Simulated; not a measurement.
# Ta3H: what a guessed cell relaxes into, part 3 of 3

Aim: relax a trial structure of Ta3H and see where it ends.

DFT PBE, scalar-relativistic, plane waves, PAW. Earlier steps stand in the parts before.

**6. What came out**

This closing draws on all 3 parts. Changes of volume or cell count from the first structure of part 1.

```
                                                              quantity                                                                      value
                                symmetry at the end (tolerance 0.05 Å)                                               space group P4/mmm (No. 123)
                                                     conventional cell  a = 2.793 Å, b = 2.793 Å, c = 7.520 Å, α = 90.00°, β = 90.00°, γ = 90.00°
                                                                volume                                                              14.67 Å³/atom
energy over the elements (uncorrected; H, N, O, F and Cl as molecules)                                                              +0.38 eV/atom
                                                       gap on the mesh                                                               none (metal)
```

What this shows: The space group P4/mmm (No. 123) is kept, and the volume per atom shrinks by 19.7 % from the first guess. With a positive formation energy it can't be a ground state. No finished test with a distortion of lower symmetry is shown, so the end may be a saddle point. The runs treat Ta without spin-orbit coupling.

Cost: 4 of the runs behind this (inputs of 4 atoms) took 1.9 to 82 s of wall time each, on one thread of Arm Neoverse V1. For example: PBE single point, 1.9 s; PBE cell relaxation (2 runs), 14 to 82 s each. Launch command: `dft run input.yaml --threads 1 --pin off --max-ram 2560MiB --backend cpu --events-out ev --progress --plain --runs-dir out`. The times give a sense of scale, and aren't a controlled comparison. The hosts were shared, and the program was a development build.
